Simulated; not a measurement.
**C₂H₆NOSb: a spread of methods and bases**

How do the results and run time of C₂H₆NOSb respond when the settings are drawn wide?

Method: the settings change from run to run; program: unnamed code, Gaussian basis.

### Step 1. The molecule

The geometry comes from an earlier relaxation with PBE0-D4 in a triple-zeta def2 set; it is a stationary point, not always the lowest conformer. Sb takes a core potential in def2 sets; no spin-orbit term is included.

SMILES `C/C(O)=[N]\[SbH2]`, 11 atoms, charge 0, spin multiplicity 1.

Atoms are counted from 1 here; the program's logs count them from 0.

Bond lengths: C1–C2 1.498 Å, C1–H6 1.093 Å, C1–H7 1.093 Å, C1–H8 1.088 Å, C2–O3 1.353 Å, C2–N4 1.261 Å, O3–H9 0.968 Å, N4–Sb5 2.035 Å, Sb5–H10 1.708 Å, Sb5–H11 1.722 Å. Angles: C2–C1–H6 109.5°, C2–C1–H7 110.1°, C2–C1–H8 111.5°, H6–C1–H7 107.5°, H6–C1–H8 109.0°, H7–C1–H8 109.1°, C1–C2–O3 111.3°, C1–C2–N4 129.1°, O3–C2–N4 119.5°, C2–O3–H9 105.7°, C2–N4–Sb5 122.4°, N4–Sb5–H10 92.5°, N4–Sb5–H11 98.0°, H10–Sb5–H11 91.0°.

### Step 2. B2PLYP/x2c-TZVPPall

Options: finite nuclei, the search for lower states set to full.

in.yaml reads:

```yaml
crystal:
  periodic: [false, false, false]
  atoms:
    - {symbol: C, position_ang: [-1.163292, -0.715819, 0.058839]}
    - {symbol: C, position_ang: [0.027633, -0.183674, 0.795182]}
    - {symbol: O, position_ang: [-0.160968, -0.229177, 2.133696]}
    - {symbol: N, position_ang: [1.104161, 0.285309, 0.334843]}
    - {symbol: Sb, position_ang: [1.526068, 0.293377, -1.656087]}
    - {symbol: H, position_ang: [-1.637056, 0.093516, -0.502466]}
    - {symbol: H, position_ang: [-0.850826, -1.476057, -0.661500]}
    - {symbol: H, position_ang: [-1.892626, -1.148563, 0.740665]}
    - {symbol: H, position_ang: [0.641628, 0.144762, 2.524153]}
    - {symbol: H, position_ang: [2.365052, 1.777759, -1.548914]}
    - {symbol: H, position_ang: [0.105627, 1.101665, -2.197911]}
basis:
  gaussian: {orbitals: x2c-TZVPPall, nuclear_model: gaussian}
hamiltonian: {xc: {name: B2PLYP}}
scf: {lower_state_search: full}
```

Command:

```bash
> dft run in.yaml --threads 4 --pin off --events-out ev --progress --plain --max-ram 10444MiB
```

Log:

```text
Functional definition: B2PLYP
  name "B2PLYP"
  cite "Grimme, J. Chem. Phys. 124, 034108 (2006) doi:10.1063/1.2148954"
  cite "Becke, Phys. Rev. A 38, 3098 (1988) doi:10.1103/PhysRevA.38.3098"
  cite "Lee, Yang & Parr, Phys. Rev. B 37, 785 (1988) doi:10.1103/PhysRevB.37.785"
  parameter a = 0.53
  parameter c = 0.27
  exchange = (1 - a)*b88_x + a*exact_x
  correlation = (1 - c)*lyp_c + c*(mp2_os + mp2_ss)
1810 factors; integrals over basis functions are off by at most 8.4e-4 eV
mean field evaluation 1: about -182025.9884 eV, gradient 5.8e1 eV
mean field evaluation 2: about -182026.0814 eV, gradient 5.8e1 eV
mean field evaluation 4: about -182032.5527 eV, gradient 1.1e1 eV
mean field evaluation 8: about -182032.7874 eV, gradient 1.3e0 eV
mean field evaluation 16: about -182032.7906 eV, gradient 5.2e-4 eV
mean field -182032.79063707 eV, -6689.5816696552 hartree, gradient 5.2e-6 eV, S^2 0.000000; 0 other end points of the search recorded, 0 dependent functions left out
22 core orbitals not correlated: weight in the atoms' cores, before any rotation towards them, 1.000 or more for the frozen orbitals, at most 0.000 for the correlated occupied ones
reference -182032.79080971 eV, -6689.5816759997 hartree; 20, 20 occupied and 226, 226 virtual orbitals, 1810 factors
second order -37.73773278 eV of doubles, -0.00000000 eV of singles
Total energy: -182042.97999756 eV, -6689.9561217467 hartree
Relativity: scalar
```

Run time: 29 s. Hardware: 4 threads, shared host; peak memory 0.88 GiB.

### Step 3. B97M-V/def2-mTZVPP

This run has charge +1, multiplicity 2.

in.yaml, as its differences from that of step 2:

```diff
@@ -15,4 +15,5 @@
 basis:
-  gaussian: {orbitals: x2c-TZVPPall, nuclear_model: gaussian}
-hamiltonian: {xc: {name: B2PLYP}}
-scf: {lower_state_search: full}
+  gaussian: {orbitals: def2-mTZVPP}
+total_charge: 1
+magnetization: {spin_polarized: true, initial_magnetization: 1}
+hamiltonian: {xc: {name: B97M-V}}
```

The command is unchanged.

Log:

```text
Functional definition: B97M-V
  name "B97M-V"
  cite "Mardirossian & Head-Gordon, J. Chem. Phys. 142, 074111 (2015) doi:10.1063/1.4907719"
  cite "Becke, J. Chem. Phys. 107, 8554 (1997) doi:10.1063/1.475007"
  cite "Vydrov & Van Voorhis, J. Chem. Phys. 133, 244103 (2010) doi:10.1063/1.3521275"
  # Of w^i u^j: cxij and so on, Table III.
  parameter cx00 = 1.000
  parameter cx01 = 1.308
  parameter cx02 = 1.901
  parameter cx10 = 0.416
  parameter cx11 = 3.070
  parameter css00 = 1.000
  parameter css02 = -1.855
  parameter css10 = -5.668
  parameter css32 = -20.497
  parameter css42 = -20.364
  parameter cos00 = 1.000
  parameter cos01 = 1.573
  parameter cos03 = -6.298
  parameter cos10 = 2.535
  parameter cos32 = -6.427
  parameter b = 6.0
  parameter c = 0.01
  gx(w, u) = cx00 + cx01*u + cx02*u^2 + (cx10 + cx11*u)*w
  gss(w, u) = css00 + css02*u^2 + css10*w + (css32*w^3 + css42*w^4)*u^2
  gos(w, u) = cos00 + cos01*u + cos03*u^3 + cos10*w + cos32*w^3*u^2
  exchange = spin_sum(e_x_unif_s*gx(b97_w, b97_u_x))
  correlation = spin_sum(e_c_pw_mod_same_spin*gss(b97_w, b97_u_same))
      + integral(e_c_pw_mod_opposite_spin*gos(b97_w_opposite, b97_u_opposite)) + vv10(b, c)
1393 factors; their error is unknown
mean field evaluation 1: about -12201.2503 eV, gradient 8.2e1 eV
mean field evaluation 2: about -11557.0826 eV, gradient 2.7e2 eV
mean field evaluation 4: about -12211.2829 eV, gradient 7.4e1 eV
mean field evaluation 8: about -12238.7310 eV, gradient 9.2e-1 eV
mean field evaluation 16: about -12238.7046 eV, gradient 8.7e-3 eV
mean field evaluation 32: about -12237.6476 eV, gradient 6.9e0 eV
mean field -12238.70456215 eV, -449.7640969669 hartree, gradient 1.1e-5 eV, S^2 0.756863; 4 other end points of the search recorded, 0 dependent functions left out
reference -12238.70462324 eV, -449.7640992122 hartree; 28, 27 occupied and 124, 125 virtual orbitals, 1393 factors
Total energy: -12238.70462324 eV, -449.7640992122 hartree
```

Run time: 27 s. Hardware: 4 threads, shared host.

⟨S²⟩ 0.757.

### Step 4. MP2/ANO-RCC-VTZP

This run has relativity set to scalar.

in.yaml, as its differences from that of step 3:

```diff
@@ -15,5 +15,5 @@
 basis:
-  gaussian: {orbitals: def2-mTZVPP}
-total_charge: 1
-magnetization: {spin_polarized: true, initial_magnetization: 1}
-hamiltonian: {xc: {name: B97M-V}}
+  gaussian: {orbitals: ANO-RCC-VTZP}
+hamiltonian: {xc: {name: HF}, pseudopotentials: {relativity: scalar}}
+correlation: {method: mp2}
+output: {forces: true}
```

The command is unchanged.

Log:

```text
Functional definition: HF
  name "HF"
  cite "Fock, Z. Phys. 61, 126 (1930) doi:10.1007/BF01340294"
  parent pbe
  exchange = exact_x
  correlation = 0
1727 factors; integrals over basis functions are off by at most 8.1e-4 eV
mean field evaluation 1: about -181948.2840 eV, gradient 4.3e1 eV
mean field evaluation 2: about -181948.4030 eV, gradient 4.3e1 eV
mean field evaluation 4: about -181952.6179 eV, gradient 5.4e0 eV
mean field evaluation 8: about -181952.7158 eV, gradient 4.7e-1 eV
mean field -181952.71725213 eV, -6686.6390270343 hartree, gradient 9.6e-6 eV, S^2 0.000000; 0 other end points of the search recorded, 0 dependent functions left out
22 core orbitals not correlated: weight in the atoms' cores, before any rotation towards them, 1.000 or more for the frozen orbitals, at most 0.000 for the correlated occupied ones
reference -181952.71725213 eV, -6686.6390270343 hartree; 20, 20 occupied and 230, 230 virtual orbitals, 1727 factors
second order -36.84252725 eV of doubles, -0.00000000 eV of singles
the calculation of the forces begins
mean field evaluation 16: about -181952.7173 eV, gradient 9.6e-6 eV
Total energy: -181989.55977938 eV, -6687.9929649379 hartree
Relativity: scalar
Atom 0 at    -1.163292    -0.715819     0.058839 Å, force    -0.189984    -0.073956    -0.121520 eV/Å
Atom 1 at     0.027633    -0.183674     0.795182 Å, force    -0.344876    -0.180091    -0.226633 eV/Å
Atom 2 at    -0.160968    -0.229177     2.133696 Å, force    -0.236297    -0.087087     0.469201 eV/Å
Atom 3 at     1.104161     0.285309     0.334843 Å, force     0.659427     0.318706    -0.253751 eV/Å
Atom 4 at     1.526068     0.293377    -1.656087 Å, force    -0.182225     0.392452    -0.045898 eV/Å
Atom 5 at    -1.637056     0.093516    -0.502466 Å, force     0.052486    -0.071862     0.063434 eV/Å
Atom 6 at    -0.850826    -1.476057    -0.661500 Å, force    -0.007612     0.085658     0.077139 eV/Å
Atom 7 at    -1.892626    -1.148563     0.740665 Å, force     0.079024     0.040863    -0.062241 eV/Å
Atom 8 at     0.641628     0.144762     2.524153 Å, force     0.080277     0.036444    -0.031615 eV/Å
Atom 9 at     2.365052     1.777759    -1.548914 Å, force    -0.189808    -0.306375     0.000436 eV/Å
Atom 10 at     0.105627     1.101665    -2.197911 Å, force     0.279587    -0.154751     0.131448 eV/Å
Dipole moment:    -0.108334    -0.117094    -0.176428 e Å
```

Wall time 99 s (4 threads, shared host); peak memory 1.4 GiB.

Largest force 0.775 eV/Å, dipole 1.14 D.

### Step 5. CAM-B3LYP/def2-TZVP

This run has a point charge of 0.50 e beside it, D3(BJ) dispersion.

in.yaml, as its differences from that of step 4:

```diff
@@ -15,5 +15,4 @@
 basis:
-  gaussian: {orbitals: ANO-RCC-VTZP}
-hamiltonian: {xc: {name: HF}, pseudopotentials: {relativity: scalar}}
-correlation: {method: mp2}
+  gaussian: {orbitals: def2-TZVP, point_charges: [{charge: 0.50, position_ang: [7.166, 0.585, 0.690]}]}
+hamiltonian: {xc: {name: CAM-B3LYP}, dispersion: d3bj}
 output: {forces: true}
```

Same command.

Log:

```text
Functional definition: CAM-B3LYP
  name "CAM-B3LYP"
  cite "Yanai, Tew & Handy, Chem. Phys. Lett. 393, 51 (2004) doi:10.1016/j.cplett.2004.06.011"
  cite "Iikura, Tsuneda, Yanai & Hirao, J. Chem. Phys. 115, 3540 (2001) doi:10.1063/1.1383587"
  cite "Becke, Phys. Rev. A 38, 3098 (1988) doi:10.1103/PhysRevA.38.3098"
  cite "Lee, Yang & Parr, Phys. Rev. B 37, 785 (1988) doi:10.1103/PhysRevB.37.785"
  cite "Vosko, Wilk & Nusair, Can. J. Phys. 58, 1200 (1980) doi:10.1139/p80-159"
  parameter alpha = 0.19
  parameter beta = 0.46
  parameter omega = 0.33/bohr
  parameter ac = 0.81
  # Exact exchange under (alpha + beta erf(omega r))/r, Becke's under what is left of 1/r.
  exchange = (1 - alpha - beta)*b88_x + beta*b88_x_sr(omega) + alpha*exact_x + beta*exact_x_lr(omega)
  correlation = (1 - ac)*vwn5_c + ac*lyp_c
1366 factors; their error is unknown
358 factors; integrals over basis functions are off by at most 1.3e-5 eV
mean field evaluation 1: about -12237.0718 eV, gradient 6.7e1 eV
mean field evaluation 2: about -12231.7681 eV, gradient 8.2e1 eV
mean field evaluation 4: about -12245.4563 eV, gradient 5.2e0 eV
mean field evaluation 8: about -12245.5069 eV, gradient 2.9e-1 eV
mean field evaluation 16: about -12245.6295 eV, gradient 8.3e-3 eV
mean field -12245.62946834 eV, -450.0185825759 hartree, gradient 2.0e-5 eV, S^2 0.000000; 0 other end points of the search recorded, 0 dependent functions left out
the calculation of the forces begins
reference -12245.62960541 eV, -450.0185876129 hartree; 28, 28 occupied and 182, 182 virtual orbitals, 1366 factors
Total energy: -12245.84626916 eV, -450.0265498590 hartree
Atom 0 at    -1.163292    -0.715819     0.058839 Å, force    -0.065383    -0.023174    -0.096533 eV/Å
Atom 1 at     0.027633    -0.183674     0.795182 Å, force     0.128373     0.069375    -0.015588 eV/Å
Atom 2 at    -0.160968    -0.229177     2.133696 Å, force     0.048449     0.009390    -0.035493 eV/Å
Atom 3 at     1.104161     0.285309     0.334843 Å, force    -0.158450    -0.129725     0.028869 eV/Å
Atom 4 at     1.526068     0.293377    -1.656087 Å, force    -0.099972     0.157818    -0.054030 eV/Å
Atom 5 at    -1.637056     0.093516    -0.502466 Å, force     0.017593    -0.058718     0.049325 eV/Å
Atom 6 at    -0.850826    -1.476057    -0.661500 Å, force    -0.038115     0.040116     0.053222 eV/Å
Atom 7 at    -1.892626    -1.148563     0.740665 Å, force     0.068283     0.036872    -0.039385 eV/Å
Atom 8 at     0.641628     0.144762     2.524153 Å, force    -0.008552     0.017341     0.080934 eV/Å
Atom 9 at     2.365052     1.777759    -1.548914 Å, force     0.001157    -0.041511     0.000738 eV/Å
Atom 10 at     0.105627     1.101665    -2.197911 Å, force     0.122168    -0.080823     0.027050 eV/Å
Dipole moment:    -0.248102    -0.145077    -0.169691 e Å
```

Wall time 15 s (4 threads, shared host); peak memory 0.66 GiB.

Largest force 0.207 eV/Å, dipole 1.60 D.

### Step 6. RPA/def2-TZVPP

This run has the search for lower states set to off.

in.yaml, as its differences from that of step 5:

```diff
@@ -15,4 +15,5 @@
 basis:
-  gaussian: {orbitals: def2-TZVP, point_charges: [{charge: 0.50, position_ang: [7.166, 0.585, 0.690]}]}
-hamiltonian: {xc: {name: CAM-B3LYP}, dispersion: d3bj}
-output: {forces: true}
+  gaussian: {orbitals: def2-TZVPP}
+hamiltonian: {xc: {name: HF}}
+correlation: {method: rpa}
+scf: {lower_state_search: off}
```

The command is unchanged.

Log:

```text
Functional definition: HF
  name "HF"
  cite "Fock, Z. Phys. 61, 126 (1930) doi:10.1007/BF01340294"
  parent pbe
  exchange = exact_x
  correlation = 0
these checks for a lower state are left out or cut short: stability, starts, cluster_reference, orbital_swaps, neighbouring_geometries, increment
1705 factors; integrals over basis functions are off by at most 8.4e-4 eV
mean field evaluation 1: about -12182.4214 eV, gradient 4.3e1 eV
mean field evaluation 2: about -12182.7378 eV, gradient 4.3e1 eV
mean field evaluation 4: about -12187.0267 eV, gradient 5.3e0 eV
mean field evaluation 8: about -12187.1265 eV, gradient 4.9e-1 eV
mean field evaluation 16: about -12187.1279 eV, gradient 2.7e-6 eV
mean field -12187.12792534 eV, -447.8686905241 hartree, gradient 2.7e-6 eV, S^2 0.000000; 0 other end points of the search recorded, 0 dependent functions left out
8 core orbitals not correlated: weight in the atoms' cores, before any rotation towards them, 1.000 or more for the frozen orbitals, at most 0.000 for the correlated occupied ones
reference -12187.12792534 eV, -447.8686905241 hartree; 20, 20 occupied and 230, 230 virtual orbitals, 1705 factors
Total energy: -12221.72369497 eV, -449.1400616082 hartree
Checks for a lower state left out: stability, starts, cluster_reference, orbital_swaps, neighbouring_geometries, increment
```

Run time: 17 s. Hardware: 4 threads, shared host; peak memory 0.71 GiB.

[end of part 1 of 2]
